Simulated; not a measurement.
# C2H6SSi: one molecule under many settings

Aim: run C2H6SSi under a spread of inputs, and see what each costs and gives.

Program: an electronic-structure code, Gaussian basis. Level of theory: the settings change from run to run. These are calculated values, not measurements.

## (1) The molecule

The geometry comes from an earlier relaxation with PBE0-D4 in a triple-zeta def2 set; it is a stationary point, not always the lowest conformer.

SMILES `C=C([SiH3])S`, 10 atoms, charge 0, spin multiplicity 1.

Atoms are counted from 1 here; the program's logs count them from 0.

Bond lengths: C1–C2 1.334 Å, C1–H5 1.084 Å, C1–H6 1.087 Å, C2–Si3 1.875 Å, C2–S4 1.752 Å, Si3–H7 1.486 Å, Si3–H8 1.486 Å, Si3–H9 1.484 Å, S4–H10 1.346 Å. Angles: C2–C1–H5 120.6°, C2–C1–H6 122.6°, H5–C1–H6 116.7°, C1–C2–Si3 120.2°, C1–C2–S4 124.9°, Si3–C2–S4 115.0°, C2–Si3–H7 110.3°, C2–Si3–H8 110.3°, C2–Si3–H9 107.7°, H7–Si3–H8 108.3°, H7–Si3–H9 110.1°, H8–Si3–H9 110.1°, C2–S4–H10 97.9°.

## (2) revPBE0/pcseg-2

Set apart from the defaults: atoms shaken by 0.03 Å, finite nuclei, D3(BJ) with three-body dispersion, the search for lower states set to full.

in.yaml

```yaml
crystal:
  periodic: [false, false, false]
  atoms:
    - {symbol: C, position_ang: [-0.703775, 1.249130, 0.073563]}
    - {symbol: C, position_ang: [0.105269, 0.213512, -0.359042]}
    - {symbol: Si, position_ang: [0.107360, -1.312925, 0.679641]}
    - {symbol: S, position_ang: [1.282490, 0.241622, -1.625512]}
    - {symbol: H, position_ang: [-1.341417, 1.183156, 0.882141]}
    - {symbol: H, position_ang: [-0.660243, 2.182517, -0.403221]}
    - {symbol: H, position_ang: [1.389228, -1.657039, 1.187032]}
    - {symbol: H, position_ang: [-0.337691, -2.459781, -0.268528]}
    - {symbol: H, position_ang: [-0.908667, -1.277181, 1.772409]}
    - {symbol: H, position_ang: [1.023836, 1.513044, -2.051613]}
basis:
  gaussian: {orbitals: pcseg-2, nuclear_model: gaussian}
hamiltonian: {xc: {name: revPBE0}, dispersion: d3bjatm}
scf: {lower_state_search: full}
output: {forces: true}
```

Run with:

```
> dft run in.yaml --threads 2 --pin off --events-out ev --progress --plain --max-ram 4352MiB
```

Standard output, shortened:

```text
Functional definition: revPBE0
  name "revPBE0"
  cite "Zhang & Yang, Phys. Rev. Lett. 80, 890 (1998) doi:10.1103/PhysRevLett.80.890"
  cite "Adamo & Barone, J. Chem. Phys. 110, 6158 (1999) doi:10.1063/1.478522"
  cite "Perdew, Burke & Ernzerhof, Phys. Rev. Lett. 77, 3865 (1996) doi:10.1103/PhysRevLett.77.3865"
[...]
1206 factors; their error is unknown
[...]
mean field -20881.18604637 eV, -767.3694334279 hartree, gradient 2.5e-5 eV, S^2 0.000000; 0 other end points of the search recorded, 0 dependent functions left out
[...]
reference -20881.18609836 eV, -767.3694353386 hartree; 24, 24 occupied and 188, 188 virtual orbitals, 1206 factors
Total energy: -20881.72040741 eV, -767.3890708339 hartree
Atom 0 at    -0.703775     1.249130     0.073563 Å, force     2.685609    -2.124330    -2.104912 eV/Å
Atom 1 at     0.105269     0.213512    -0.359042 Å, force    -1.410948     1.866311     1.690858 eV/Å
Atom 2 at     0.107360    -1.312925     0.679641 Å, force    -1.842601    -1.481892    -1.081946 eV/Å
Atom 3 at     1.282490     0.241622    -1.625512 Å, force    -0.134787     0.714239    -0.473604 eV/Å
Atom 4 at    -1.341417     1.183156     0.882141 Å, force    -1.190815    -0.478973     1.609916 eV/Å
Atom 5 at    -0.660243     2.182517    -0.403221 Å, force    -0.041335     1.269331    -0.746472 eV/Å
Atom 6 at     1.389228    -1.657039     1.187032 Å, force     1.216877    -0.154646     0.484326 eV/Å
Atom 7 at    -0.337691    -2.459781    -0.268528 Å, force     0.356832     0.573845     0.643271 eV/Å
Atom 8 at    -0.908667    -1.277181     1.772409 Å, force     0.160582     0.264317    -0.080781 eV/Å
Atom 9 at     1.023836     1.513044    -2.051613 Å, force     0.200587    -0.448201     0.059344 eV/Å
Dipole moment:    -0.051708     0.297706     0.057937 e Å
```

Run time: 5.5 s. Hardware: 2 threads of Arm Neoverse V2, shared host; peak memory 0.5 GiB.

Largest force 4.019 eV/Å, dipole 1.48 D.

## (3) PBE-QIDH/pcseg-2

Set apart from the defaults: unrestricted orbitals.

in.yaml

```yaml
crystal:
  periodic: [false, false, false]
  atoms:
    - {symbol: C, position_ang: [-0.648114, 1.261163, 0.087709]}
    - {symbol: C, position_ang: [0.137342, 0.248546, -0.283334]}
    - {symbol: Si, position_ang: [0.080236, -1.378111, 0.647283]}
    - {symbol: S, position_ang: [1.268377, 0.296444, -1.619887]}
    - {symbol: H, position_ang: [-1.325200, 1.155959, 0.927873]}
    - {symbol: H, position_ang: [-0.648099, 2.220585, -0.422802]}
    - {symbol: H, position_ang: [1.416706, -1.695149, 1.213500]}
    - {symbol: H, position_ang: [-0.313810, -2.481096, -0.266729]}
    - {symbol: H, position_ang: [-0.916290, -1.238859, 1.738188]}
    - {symbol: H, position_ang: [1.031653, 1.559520, -2.018801]}
basis:
  gaussian: {orbitals: pcseg-2}
magnetization: {spin_polarized: true, initial_magnetization: 0}
hamiltonian: {xc: {name: PBE-QIDH}}
output: {forces: true}
```

Same command.

Standard output, shortened:

```text
Functional definition: PBE-QIDH
  name "PBE-QIDH"
  cite "Brémond, Sancho-García, Pérez-Jiménez & Adamo, J. Chem. Phys. 141, 031101 (2014) doi:10.1063/1.4890314"
  cite "Perdew, Burke & Ernzerhof, Phys. Rev. Lett. 77, 3865 (1996) doi:10.1103/PhysRevLett.77.3865"
[...]
1256 factors; integrals over basis functions are off by at most 1.0e-3 eV
[...]
mean field -20864.04578105 eV, -766.7395402954 hartree, gradient 6.6e-6 eV, S^2 0.000000; 2 other end points of the search recorded, 0 dependent functions left out
12 core orbitals not correlated: weight in the atoms' cores, before any rotation towards them, 1.000 or more for the frozen orbitals, at most 0.000 for the correlated occupied ones
reference -20864.04579796 eV, -766.7395409169 hartree; 12, 12 occupied and 188, 188 virtual orbitals, 1256 factors
second order -19.07268468 eV of doubles, -0.00000000 eV of singles
[...]
Atom 0 at    -0.648114     1.261163     0.087709 Å, force    -0.040863     0.067943     0.011877 eV/Å
Atom 1 at     0.137342     0.248546    -0.283334 Å, force    -0.021226     0.002648     0.021402 eV/Å
Atom 2 at     0.080236    -1.378111     0.647283 Å, force    -0.006928    -0.096219     0.058412 eV/Å
Atom 3 at     1.268377     0.296444    -1.619887 Å, force    -0.106192     0.266931    -0.017605 eV/Å
Atom 4 at    -1.325200     1.155959     0.927873 Å, force     0.137901     0.007810    -0.162238 eV/Å
Atom 5 at    -0.648099     2.220585    -0.422802 Å, force     0.010740    -0.191403     0.088567 eV/Å
Atom 6 at     1.416706    -1.695149     1.213500 Å, force    -0.167526     0.052659    -0.072781 eV/Å
Atom 7 at    -0.313810    -2.481096    -0.266729 Å, force     0.045271     0.148678     0.109026 eV/Å
Atom 8 at    -0.916290    -1.238859     1.738188 Å, force     0.117943    -0.008543    -0.133796 eV/Å
Atom 9 at     1.031653     1.559520    -2.018801 Å, force     0.030879    -0.250505     0.097135 eV/Å
Dipole moment:    -0.142720     0.208055     0.054508 e Å
```

Run time: 37 s. Hardware: 2 threads of Arm Neoverse V2, shared host; peak memory 1 GiB.

Largest force 0.288 eV/Å, dipole 1.24 D, ⟨S²⟩ 0.000.

## (4) r2SCAN0/def2-TZVPD

This run has charge +1, multiplicity 2, coordinates scaled by 1.12, D3(BJ) with three-body dispersion.

in.yaml

```yaml
crystal:
  periodic: [false, false, false]
  atoms:
    - {symbol: C, position_ang: [-0.725887, 1.412502, 0.098234]}
    - {symbol: C, position_ang: [0.153823, 0.278371, -0.317335]}
    - {symbol: Si, position_ang: [0.089864, -1.543485, 0.724957]}
    - {symbol: S, position_ang: [1.420583, 0.332017, -1.814273]}
    - {symbol: H, position_ang: [-1.484224, 1.294674, 1.039218]}
    - {symbol: H, position_ang: [-0.725871, 2.487055, -0.473538]}
    - {symbol: H, position_ang: [1.586710, -1.898567, 1.359120]}
    - {symbol: H, position_ang: [-0.351467, -2.778828, -0.298736]}
    - {symbol: H, position_ang: [-1.026245, -1.387522, 1.946771]}
    - {symbol: H, position_ang: [1.155451, 1.746662, -2.261057]}
basis:
  gaussian: {orbitals: def2-TZVPD}
total_charge: 1
magnetization: {spin_polarized: true, initial_magnetization: 1}
hamiltonian: {xc: {name: r2SCAN0}, dispersion: d3bjatm}
output: {forces: true}
```

The command is unchanged.

Standard output, shortened:

```text
Functional definition: r2SCAN0
  name "r2SCAN0"
  cite "Bursch, Neugebauer, Ehlert & Grimme, J. Chem. Phys. 156, 134105 (2022) doi:10.1063/5.0086040"
  cite "Furness, Kaplan, Ning, Perdew & Sun, J. Phys. Chem. Lett. 11, 8208 (2020) doi:10.1021/acs.jpclett.0c02405"
  cite "Furness, Kaplan, Ning, Perdew & Sun, J. Phys. Chem. Lett. 11, 9248 (2020) doi:10.1021/acs.jpclett.0c03077"
  parent r2scan
[...]
1265 factors; their error is unknown
[...]
mean field -20870.57501103 eV, -766.9794850714 hartree, gradient 8.6e-5 eV, S^2 0.798427; 0 other end points of the search recorded, 0 dependent functions left out
[...]
reference -20870.57502366 eV, -766.9794855357 hartree; 24, 23 occupied and 193, 194 virtual orbitals, 1265 factors
Total energy: -20870.65453357 eV, -766.9824074708 hartree
Atom 0 at    -0.725887     1.412502     0.098234 Å, force     0.745047    -0.181487    -0.767388 eV/Å
Atom 1 at     0.153823     0.278371    -0.317335 Å, force    -0.004401     0.992507    -0.528841 eV/Å
Atom 2 at     0.089864    -1.543485     0.724957 Å, force     0.007059    -0.967132     0.507773 eV/Å
Atom 3 at     1.420583     0.332017    -1.814273 Å, force    -3.562339     2.826356     2.623344 eV/Å
Atom 4 at    -1.484224     1.294674     1.039218 Å, force     2.178343     0.113314    -2.582689 eV/Å
Atom 5 at    -0.725871     2.487055    -0.473538 Å, force     0.045668    -3.004601     1.546016 eV/Å
Atom 6 at     1.586710    -1.898567     1.359120 Å, force    -2.113160     0.786083    -1.048251 eV/Å
Atom 7 at    -0.351467    -2.778828    -0.298736 Å, force     0.624200     2.029335     1.293048 eV/Å
Atom 8 at    -1.026245    -1.387522     1.946771 Å, force     1.606600     0.044004    -1.901474 eV/Å
Atom 9 at     1.155451     1.746662    -2.261057 Å, force     0.472984    -2.638379     0.858463 eV/Å
Dipole moment:    -0.182024     0.650995    -0.135818 e Å
```

Run time: 22 s. Hardware: 2 threads of Arm Neoverse V2, shared host; peak memory 0.74 GiB.

Largest force 5.250 eV/Å, ⟨S²⟩ 0.798.

## (5) revPBE/def2-mTZVP

This run has atoms shaken by 0.15 Å, a grid of angular degree 23, D3(BJ) dispersion.

in.yaml

```yaml
crystal:
  periodic: [false, false, false]
  atoms:
    - {symbol: C, position_ang: [-0.701220, 1.345732, 0.267439]}
    - {symbol: C, position_ang: [0.096184, 0.167284, -0.154483]}
    - {symbol: Si, position_ang: [-0.244743, -1.241011, 0.854065]}
    - {symbol: S, position_ang: [1.178172, 0.142641, -1.662643]}
    - {symbol: H, position_ang: [-1.258938, 1.181878, 1.132798]}
    - {symbol: H, position_ang: [-0.778891, 2.347591, -0.301471]}
    - {symbol: H, position_ang: [1.308671, -1.532869, 1.150334]}
    - {symbol: H, position_ang: [-0.441880, -2.544672, -0.254538]}
    - {symbol: H, position_ang: [-0.728655, -1.292951, 1.664160]}
    - {symbol: H, position_ang: [1.239450, 1.685138, -1.803366]}
basis:
  gaussian: {orbitals: def2-mTZVP, final_grid: {core_spheres: 8, valence_spheres: 7, degree: 23}}
hamiltonian: {xc: {name: revPBE}, dispersion: d3bj}
```

Same command.

Standard output:

```text
Functional definition: revPBE
  name "revPBE"
  cite "Zhang & Yang, Phys. Rev. Lett. 80, 890 (1998) doi:10.1103/PhysRevLett.80.890"
  cite "Perdew, Burke & Ernzerhof, Phys. Rev. Lett. 77, 3865 (1996) doi:10.1103/PhysRevLett.77.3865"
  parameter kappa = 1.245
  parameter beta = 0.06672455060314922
  exchange = pbe_x(kappa = kappa, mu = beta*pi^2/3)
  correlation = pbe_c(beta = beta)
1072 factors; their error is unknown
mean field evaluation 1: about -20856.8554 eV, gradient 7.5e1 eV
mean field evaluation 2: about -20761.6636 eV, gradient 1.6e2 eV
mean field evaluation 4: about -20868.6057 eV, gradient 3.5e1 eV
mean field evaluation 8: about -20871.8297 eV, gradient 1.9e-1 eV
mean field evaluation 16: about -20871.7957 eV, gradient 3.0e-4 eV
mean field -20871.79568501 eV, -767.0243440130 hartree, gradient 6.3e-5 eV, S^2 0.000000; 0 other end points of the search recorded, 0 dependent functions left out
reference -20871.79573376 eV, -767.0243458043 hartree; 24, 24 occupied and 76, 76 virtual orbitals, 1072 factors
Total energy: -20872.40493549 eV, -767.0467335551 hartree
```

It took 0.8 s on 2 threads of Arm Neoverse V2, shared host.

(Continued in part 2 of 2.)
